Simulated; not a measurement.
# SnSe2: elastic constants

Aim: the elastic tensor from the stress of slightly strained cells, and the moduli that follow. Runs: cell and atoms relaxed (PAW); elastic constants (PAW); reference run (PAW); in-plane strain -0.02, out-of-plane length and atoms relaxed (PAW); in-plane strain -0.01, out-of-plane length and atoms relaxed (PAW); in-plane strain -0.005, out-of-plane length and atoms relaxed (PAW); in-plane strain +0.005, out-of-plane length and atoms relaxed (PAW); in-plane strain +0.01, out-of-plane length and atoms relaxed (PAW); in-plane strain +0.02, out-of-plane length and atoms relaxed (PAW).

Program: an electronic-structure code. Level of theory: DFT r²SCAN, frozen-core PAW, scalar-relativistic unless said. These are calculated values, not measurements.

### 1 The starting structure

It takes space group P-3m1 (No. 164, trigonal). Conventional cell: a = 3.811 Å, b = 3.811 Å, c = 6.136 Å, α = 90.00°, β = 90.00°, γ = 120.00°. Sn (site symmetry -3m) has 6 Se at 2.68 Å as nearest neighbours. Se (site symmetry 3m) has 3 Sn at 2.68 Å as nearest neighbours.

Coordinates:

```cif
data_structure
_symmetry_space_group_name_H-M 'P 1'
_symmetry_Int_Tables_number 1
_cell_length_a 3.8110
_cell_length_b 3.8110
_cell_length_c 6.1360
_cell_angle_alpha 90.000
_cell_angle_beta 90.000
_cell_angle_gamma 120.000
_cell_volume 77.18
loop_
_atom_site_label
_atom_site_type_symbol
_atom_site_fract_x
_atom_site_fract_y
_atom_site_fract_z
_atom_site_occupancy
Sn1 Sn 0.00000 0.00000 0.00000 1
Se1 Se 0.33333 0.66667 0.24900 1
Se2 Se 0.66667 0.33333 0.75100 1
```

Cartesian axes are those of the input's lattice vectors. The structure goes back to a database entry.

### 2 Cell and atoms relaxed, PAW

input.yaml

```yaml
crystal:
  lattice:
    - [3.81099999999, 0.0, 0.0]
    - [-1.9055, 3.30042281381, 0.0]
    - [0.0, 0.0, 6.136]
  atoms:
    - { symbol: Sn, position: [0.0, 0.0, 0.0] }
    - { symbol: Se, position: [0.333333333333, 0.666666666667, 0.249] }
    - { symbol: Se, position: [0.666666666667, 0.333333333333, 0.751] }
kpoints:
  mp_grid: { grid: [12, 12, 6] }
scf:
  occupations: { method: fermi_dirac, width: 0.08 }
hamiltonian:
  xc: r2scan
  pseudopotentials: { kind: paw }
relax:
  f_tol: 0.002
  max_steps: 80
  cell: {}
output:
  forces: true
  stress: true
```

Run with:

```sh
$ dft run input.yaml --threads 1 --pin off --max-ram 3072MiB --backend cpu --events-out ev --progress --plain --runs-dir out
```

Log, cut to the lines that bear on the results:

```text
[...]
Pseudopotentials: kind: paw
Pseudopotential: Sn, paw, valence charge 14, recommended cutoff 500 eV (meta_gga), Sn.paw
Pseudopotential: Se, paw, valence charge 16, recommended cutoff 500 eV (meta_gga), Se.paw
Functional definition: r2SCAN
[...]
Crystal: 3 atoms, lattice volume = 77.178 Å³
Basis set: ecut = 500 eV, 1949 PW (Γ), exchange–correlation on 120×120×180 points (64 copies of the dense FFT grid, shifted against one another)
Bands: 28, of which v1, the nominal top of the filled ones, is band 23 counted from 1 (22 counted from 0)
Symmetry: 12 space group operations
Space group: P-3m1 (ITA 164), of the structure as read, at distance tolerance 4.3e-5 Å
k-points: 100 of 864
[...]
relax step   2: F+E_penalty+E_count = -16996.04170824 eV  Δ(F+E_penalty+E_count) = +7.994e-2 eV  max|allowed force component| = 1.071e0 eV/Å  Δτ_max = 0.0988 Å  P = -3.360 GPa  Ω = 81.533 Å³  energy of the carried Pulay correction = -1.692e-4 eV  (7 SCF iters, dr2 threshold 3.00e-7 eV, [...]
relax step   3: F+E_penalty+E_count = -16996.16498994 eV  Δ(F+E_penalty+E_count) = -4.334e-2 eV  max|allowed force component| = 8.049e-3 eV/Å  Δτ_max = 0.0122 Å  P = +0.280 GPa  Ω = 80.163 Å³  energy of the carried Pulay correction = -1.170e-4 eV  (10 SCF iters, accepted)
[...]
SCF iter   6: F=-16996.170772 eV  HF=-16996.170772 eV  |F-HF|=4.77e-8  |Δ(HF+E_count)|=   4.78e-7  Δρ=6.17e-6  dr2=3.91e-8  dr2_τ=9.34e-10  ethr=6.52e-10  ⟨swp⟩=4.4  Hψ=9720  notcnv=0
[...]
```

### 3 More of the same log: cell and atoms relaxed by PAW

Output, continued:

```text
relax step   4: F+E_penalty+E_count = -16996.17077221 eV  Δ(F+E_penalty+E_count) = -5.782e-3 eV  max|allowed force component| = 1.494e-2 eV/Å  Δτ_max = 0.0314 Å  P = +0.010 GPa  Ω = 81.903 Å³  energy of the carried Pulay correction = -1.831e-4 eV  (6 SCF iters, dr2 threshold 3.00e-7 eV, accepted)
Crystal: 3 atoms, lattice volume = 82.845 Å³
iter 1 solved again at ethr=2.30e-6 eV; its pass at ethr=3.10e-3 eV (dr2=1.06e-3 eV) is discarded
SCF iter   1: F=—  HF=-16996.164027 eV  |F-HF|=—  |Δ(HF+E_count)|=         —  Δρ=1.35e-3  dr2=1.05e-3  dr2_τ=3.17e-3  ethr=2.30e-6  ⟨swp⟩=2.3  Hψ=15753  notcnv=0
automatic band count: iteration 1 solves 27 bands in place of 28: the levels show a gap, and the empty bands left out lie too high to hold charge; the band table lists the bands solved (type scf.n_extra_bands for more)
preconditioner: auto → Resta (q_TF=auto, 2.473 Å⁻¹)  ε∞=2.6  [insulator: Δε(μ)=1.012 eV  Ē_g=16.331 eV  σ=0.080 eV  W_gap=1.00  n_scr=22 (ndim 8)  ℏωp=20.8 eV  f_vac=0.128  D(μ)=0.00/eV (n_scr^D=0)  ε∞_Penn≈2.6]
SCF iter   2: F=—  HF=-16996.172839 eV  |F-HF|=—  |Δ(HF+E_count)|=   8.81e-3  Δρ=7.52e-4  dr2=2.70e-4  dr2_τ=6.09e-6  ethr=2.28e-6  ⟨swp⟩=3.0  Hψ=5770  notcnv=0
SCF iter   3: F=—  HF=-16996.172923 eV  |F-HF|=—  |Δ(HF+E_count)|=   8.47e-5  Δρ=3.58e-4  dr2=5.37e-5  dr2_τ=2.16e-6  ethr=5.87e-7  ⟨swp⟩=2.0  Hψ=3253  notcnv=0
SCF iter   4: F=—  HF=-16996.172967 eV  |F-HF|=—  |Δ(HF+E_count)|=   4.38e-5  Δρ=7.91e-5  dr2=3.59e-6  dr2_τ=1.40e-7  ethr=1.17e-7  ⟨swp⟩=2.0  Hψ=5000  notcnv=0
SCF iter   5: F=-16996.172969 eV  HF=-16996.172969 eV  |F-HF|=2.03e-7  |Δ(HF+E_count)|=   1.88e-6  Δρ=2.03e-5  dr2=2.43e-7  dr2_τ=8.14e-9  ethr=6.52e-10  ⟨swp⟩=3.4  Hψ=12751  notcnv=0
SCF 5 converged in 5 iterations: F = -16996.172969 eV  dr2 = 2.43e-7
relax step   5: F+E_penalty+E_count = -16996.17296932 eV  Δ(F+E_penalty+E_count) = -2.197e-3 eV  max|allowed force component| = 1.636e-2 eV/Å  Δτ_max = 0.0190 Å  P = +0.021 GPa  Ω = 82.845 Å³  energy of the carried Pulay correction = -2.184e-4 eV  (5 SCF iters, dr2 threshold 3.00e-7 eV, accepted)
Crystal: 3 atoms, lattice volume = 83.241 Å³
iter 1 solved again at ethr=7.35e-7 eV; its pass at ethr=3.10e-3 eV (dr2=3.38e-4 eV) is discarded
SCF iter   1: F=—  HF=-16996.172393 eV  |F-HF|=—  |Δ(HF+E_count)|=         —  Δρ=5.38e-4  dr2=3.07e-4  dr2_τ=4.26e-4  ethr=7.35e-7  ⟨swp⟩=2.0  Hψ=13556  notcnv=0
automatic band count: iteration 1 solves 27 bands in place of 28: the levels show a gap, and the empty bands left out lie too high to hold charge; the band table lists the bands solved (type scf.n_extra_bands for more)
preconditioner: auto → Resta (q_TF=auto, 2.472 Å⁻¹)  ε∞=2.6  [insulator: Δε(μ)=1.022 eV  Ē_g=16.337 eV  σ=0.080 eV  W_gap=1.00  n_scr=22 (ndim 8)  ℏωp=20.8 eV  f_vac=0.135  D(μ)=0.00/eV (n_scr^D=0)  ε∞_Penn≈2.6]
SCF iter   2: F=—  HF=-16996.173082 eV  |F-HF|=—  |Δ(HF+E_count)|=   6.89e-4  Δρ=2.79e-4  dr2=4.07e-5  dr2_τ=8.60e-7  ethr=6.67e-7  ⟨swp⟩=2.0  Hψ=3510  notcnv=0
SCF iter   3: F=—  HF=-16996.173090 eV  |F-HF|=—  |Δ(HF+E_count)|=   8.69e-6  Δρ=1.36e-4  dr2=8.26e-6  dr2_τ=3.01e-7  ethr=8.84e-8  ⟨swp⟩=2.4  Hψ=3971  notcnv=0
SCF iter   4: F=—  HF=-16996.173095 eV  |F-HF|=—  |Δ(HF+E_count)|=   5.08e-6  Δρ=2.50e-5  dr2=4.25e-7  dr2_τ=1.33e-8  ethr=1.79e-8  ⟨swp⟩=2.0  Hψ=5000  notcnv=0
SCF iter   5: F=—  HF=-16996.173096 eV  |F-HF|=—  |Δ(HF+E_count)|=   2.48e-7  Δρ=7.95e-6  dr2=4.92e-8  dr2_τ=1.24e-9  ethr=9.23e-10  ⟨swp⟩=2.0  Hψ=5000  notcnv=0
SCF iter   6: F=-16996.173096 eV  HF=-16996.173096 eV  |F-HF|=3.68e-9  |Δ(HF+E_count)|=   3.23e-8  Δρ=1.54e-6  dr2=2.94e-9  dr2_τ=5.17e-11  ethr=3.64e-11  ⟨swp⟩=4.8  Hψ=10129  notcnv=0
SCF 6 converged in 6 iterations: F = -16996.173096 eV  dr2 = 2.94e-9
relax step   6: F+E_penalty+E_count = -16996.17309559 eV  Δ(F+E_penalty+E_count) = -1.263e-4 eV  max|allowed force component| = 4.585e-3 eV/Å  Δτ_max = 0.0082 Å  P = +0.028 GPa  Ω = 83.241 Å³  energy of the carried Pulay correction = -2.330e-4 eV  (6 SCF iters, dr2 threshold 1.67e-8 eV, accepted)
Crystal: 3 atoms, lattice volume = 83.313 Å³
iter 1 solved again at ethr=9.44e-9 eV; its pass at ethr=3.10e-3 eV (dr2=4.34e-6 eV) is discarded
SCF iter   1: F=—  HF=-16996.173084 eV  |F-HF|=—  |Δ(HF+E_count)|=         —  Δρ=5.48e-5  dr2=3.78e-6  dr2_τ=5.80e-6  ethr=9.44e-9  ⟨swp⟩=3.2  Hψ=14094  notcnv=0
automatic band count: iteration 1 solves 27 bands in place of 28: the levels show a gap, and the empty bands left out lie too high to hold charge; the band table lists the bands solved (type scf.n_extra_bands for more)
preconditioner: auto → Resta (q_TF=auto, 2.471 Å⁻¹)  ε∞=2.6  [insulator: Δε(μ)=1.019 eV  Ē_g=16.338 eV  σ=0.080 eV  W_gap=1.00  n_scr=22 (ndim 8)  ℏωp=20.7 eV  f_vac=0.135  D(μ)=0.00/eV (n_scr^D=0)  ε∞_Penn≈2.6]
SCF iter   2: F=—  HF=-16996.173099 eV  |F-HF|=—  |Δ(HF+E_count)|=   1.48e-5  Δρ=3.40e-5  dr2=8.24e-7  dr2_τ=1.47e-8  ethr=8.22e-9  ⟨swp⟩=2.1  Hψ=3819  notcnv=0
SCF iter   3: F=—  HF=-16996.173099 eV  |F-HF|=—  |Δ(HF+E_count)|=   6.90e-8  Δρ=1.81e-5  dr2=1.82e-7  dr2_τ=5.35e-9  ethr=1.79e-9  ⟨swp⟩=2.1  Hψ=3128  notcnv=0
SCF iter   4: F=—  HF=-16996.173099 eV  |F-HF|=—  |Δ(HF+E_count)|=   8.29e-8  Δρ=2.40e-6  dr2=6.09e-9  dr2_τ=1.83e-10  ethr=3.97e-10  ⟨swp⟩=2.0  Hψ=4599  notcnv=0
SCF iter   5: F=—  HF=-16996.173099 eV  |F-HF|=—  |Δ(HF+E_count)|=  6.18e-10  Δρ=1.39e-6  dr2=2.07e-9  dr2_τ=3.90e-11  ethr=2.86e-12  ⟨swp⟩=5.0  Hψ=12134  notcnv=0
SCF iter   6: F=-16996.173099 eV  HF=-16996.173099 eV  |F-HF|=4.73e-11  |Δ(HF+E_count)|=  5.09e-10  Δρ=2.10e-7  dr2=4.73e-11  dr2_τ=1.64e-12  ethr=2.86e-12  ⟨swp⟩=4.9  Hψ=9770  notcnv=0
SCF 7 converged in 6 iterations: F = -16996.173099 eV  dr2 = 4.73e-11
relax step   7: F+E_penalty+E_count = -16996.17309886 eV  Δ(F+E_penalty+E_count) = -3.271e-6 eV  max|allowed force component| = 1.819e-4 eV/Å  Δτ_max = 0.0007 Å  P = +0.000 GPa  Ω = 83.313 Å³  energy of the carried Pulay correction = -2.357e-4 eV  (6 SCF iters, dr2 threshold 1.31e-9 eV, accepted)
Basis set: ecut = 500 eV, 2057 PW (Γ), exchange–correlation on 120×120×192 points (64 copies of the dense FFT grid, shifted against one another)
Initial wavefunctions: pseudopotential atomic-orbital guess (no wavefunctions were taken with the density)
iter 1 solved again at ethr=1.69e-7 eV; its pass at ethr=3.10e-3 eV (dr2=7.77e-5 eV) is discarded
SCF iter   1: F=—  HF=-16996.172044 eV  |F-HF|=—  |Δ(HF+E_count)|=         —  Δρ=3.34e-4  dr2=2.18e-6  dr2_τ=6.25e-7  ethr=1.69e-7  ⟨swp⟩=3.1  Hψ=19452  notcnv=0
preconditioner: auto → Resta (q_TF=auto, 2.471 Å⁻¹)  ε∞=2.5  [insulator: Δε(μ)=1.019 eV  Ē_g=16.847 eV  σ=0.080 eV  W_gap=1.00  n_scr=22 (ndim 8)  ℏωp=20.7 eV  f_vac=0.134  D(μ)=0.00/eV (n_scr^D=0)  ε∞_Penn≈2.5]
SCF iter   2: F=—  HF=-16996.173299 eV  |F-HF|=—  |Δ(HF+E_count)|=   1.26e-3  Δρ=1.68e-4  dr2=4.95e-7  dr2_τ=9.02e-6  ethr=4.73e-9  ⟨swp⟩=3.0  Hψ=4616  notcnv=0
SCF iter   3: F=—  HF=-16996.173499 eV  |F-HF|=—  |Δ(HF+E_count)|=   2.00e-4  Δρ=2.53e-5  dr2=4.16e-8  dr2_τ=1.98e-7  ethr=1.08e-9  ⟨swp⟩=2.4  Hψ=3649  notcnv=0
SCF iter   4: F=—  HF=-16996.173504 eV  |F-HF|=—  |Δ(HF+E_count)|=   5.17e-6  Δρ=3.01e-6  dr2=2.75e-9  dr2_τ=2.33e-9  ethr=9.05e-11  ⟨swp⟩=2.0  Hψ=3610  notcnv=0
SCF iter   5: F=—  HF=-16996.173504 eV  |F-HF|=—  |Δ(HF+E_count)|=   6.60e-8  Δρ=6.58e-7  dr2=5.82e-10  dr2_τ=3.08e-11  ethr=5.99e-12  ⟨swp⟩=3.0  Hψ=5126  notcnv=0
SCF iter   6: F=—  HF=-16996.173504 eV  |F-HF|=—  |Δ(HF+E_count)|=  6.88e-10  Δρ=2.03e-7  dr2=9.89e-11  dr2_τ=2.48e-12  ethr=1.26e-12  ⟨swp⟩=3.0  Hψ=4760  notcnv=0
SCF iter   7: F=-16996.173504 eV  HF=-16996.173504 eV  |F-HF|=4.00e-11  |Δ(HF+E_count)|=  1.42e-10  Δρ=9.90e-8  dr2=1.71e-11  dr2_τ=6.58e-13  ethr=1.00e-12  ⟨swp⟩=6.0  Hψ=12759  notcnv=0
SCF 8 converged in 7 iterations: F = -16996.173504 eV  dr2 = 1.71e-11
relax step   8: F+E_penalty+E_count = -16996.17350420 eV  Δ(F+E_penalty+E_count) = -4.053e-4 eV  max|allowed force component| = 4.771e-4 eV/Å  Δτ_max = 0.0000 Å  P = +0.006 GPa  Ω = 83.313 Å³  stress off target by 1.32e-2 GPa  SCF on the basis re-selected at this cell (its energy is not comparable with the rows above)  (7 SCF iters)
basis re-selected at this cell: Δ(F+E_penalty+E_count) = -4.053e-4 eV, ΔP = +0.005 GPa vs the last step (what re-selecting the basis moved, of the pressure what is left beyond the Pulay correction that the steps carried, after the strain that the cell walked since its last selection, with what the two solves' SCF thresholds leave and, on support functions, any second-order correction that the steps lacked; it is no measure of the basis error at this ecutwfc). The dense FFT grid was sized anew with the basis: this SCF ran on 30×30×48 points, the steps before it on 30×30×45, so part of this shift can come from that change (see relax.cell in the input reference). This SCF's stress stands 1.32e-2 GPa from its target on what of the cell is left free (relax.cell.stress_tol is 5.00e-2 GPa) and its largest allowed force component is 4.77e-4 eV/Å (relax.f_tol is 2.00e-3 eV/Å): within both
SCF converged after 7 iterations
Free energy (F): -16996.173504 eV
Harris-Foulkes:  -16996.173504 eV  (|F-HF|=4.00e-11)
Internal energy: -16996.173339 eV  (E = F + TS)
E sigma→0 (E₀):  -16996.173421 eV
Entropy (-TS):   -0.000165 eV (-0.055 meV/atom)
Fermi energy:    7.253581 eV
--- Per-component energies (eV) ---
  E_band       = -941.049363
  E_kinetic    = 424.039928
  E_local      = -6469.249172  (includes V_loc(G=0)·N_el)
  E_nonlocal   = -1221.984166
  E_hartree    = 3290.833309
  E_xc         = -569.292662
  E_vxc        = -313.412053  (∫ρ·V_xc dr)
  E_paw        = -8014.983850  (= ΣΔE_a)
  E_vpaw       = 41.128966  (= ΣTr[D̂ρ^β])
  E_aug_tail   = -0.000417  (compensation charges beyond the density's cutoff)
  E_vtau       = 16.760765  (kinetic-family band-sum trace: ∫τ·v_τ [+ j·A + Jᵃ·Aᵃ] dr)
  E_ewald      = -4432.742089
  E_core_change = -2.794221  (= ΣΔE_core)
  E_smearing   = -0.000165  (= −TS)
  E_closure    = -0.000000  (closes the sum)
  Σ components = -16996.173504   (vs F -16996.173504, Δ=0.00e0)
--- Forces (eV/Å), atoms counted from 1 ---
  atom   1  Sn     0.00000000    -0.00000000     0.00000000
  atom   2  Se     0.00000000    -0.00000000    -0.00047707
  atom   3  Se    -0.00000000     0.00000000     0.00047707
  max |Σ_I F_I| component: 4.63e-18 eV/Å
--- Stress (GPa, compression-positive) ---
        0.001965       0.000000       0.000000
        0.000000       0.001965      -0.000000
        0.000000      -0.000000       0.013237
  P = ⅓ Tr σ = 0.0057 GPa (0.057 kbar)
--- Relaxed structure (7 steps of the walk, 6 accepted, 1 SCFs on fresh bases) ---
  F+E_penalty+E_count = -16996.17350420 eV   max|allowed force component| = 4.771e-4 eV/Å   (the final SCF, on the basis selected at the relaxed cell)
  cell:  # Å, volume = 83.3127 Å³
    - [3.8406075748838604, 2.9091719611300925e-12, 7.554979771779173e-30]
    - [-1.9203037874444497, 3.3260637258149144, -8.632415836313576e-18]
    - [2.4313434486137543e-29, -1.604900540316513e-17, 6.521999319933736]
  atoms:
    - { symbol: Sn, position: [2.130577848652083e-34, 1.2886516467078413e-34, -1.0462461670943258e-35] }
    - { symbol: Se, position: [0.3333333333333335, 0.6666666666666669, 0.2413232169402519] }
    - { symbol: Se, position: [0.6666666666666667, 0.33333333333333337, 0.758676783059748] }
```

It took 3.9 min on 1 thread of Arm Neoverse V1, shared host; peak memory 0.7 GiB.

The steps of the relaxation:

```csv
step,energy from step 1 (eV/cell),largest force component (eV/Å),pressure (GPa),volume (Å³)
1,0.0000,0.5192,3.57,77.18
2x,0.0799,1.0705,-3.36,81.53
3,-0.0433,0.0080,0.28,80.16
4,-0.0491,0.0149,0.01,81.90
5,-0.0513,0.0164,0.02,82.84
6,-0.0514,0.0046,0.03,83.24
7,-0.0514,0.0002,0.00,83.31
8,-0.0519,0.0005,0.01,83.31
```

Step 1 is the start. Step 8 repeats the geometry before on a plane-wave basis chosen anew for that cell, so the energy can jump there without any move; the table keeps such jumps. 1 step was tried and not accepted (marked x).

| input's cell | before | after | change |
| --- | --- | --- | --- |
| a (Å) | 3.811 | 3.841 | +0.8 % |
| b (Å) | 3.811 | 3.841 | +0.8 % |
| c (Å) | 6.136 | 6.522 | +6.3 % |
| volume (Å³/atom) | 25.73 | 27.77 | +7.9 % |

The largest move, 0.05 Å, apart from the change of the cell, is shared by several atoms, Se2 among them.

[end of part 1 of 4]
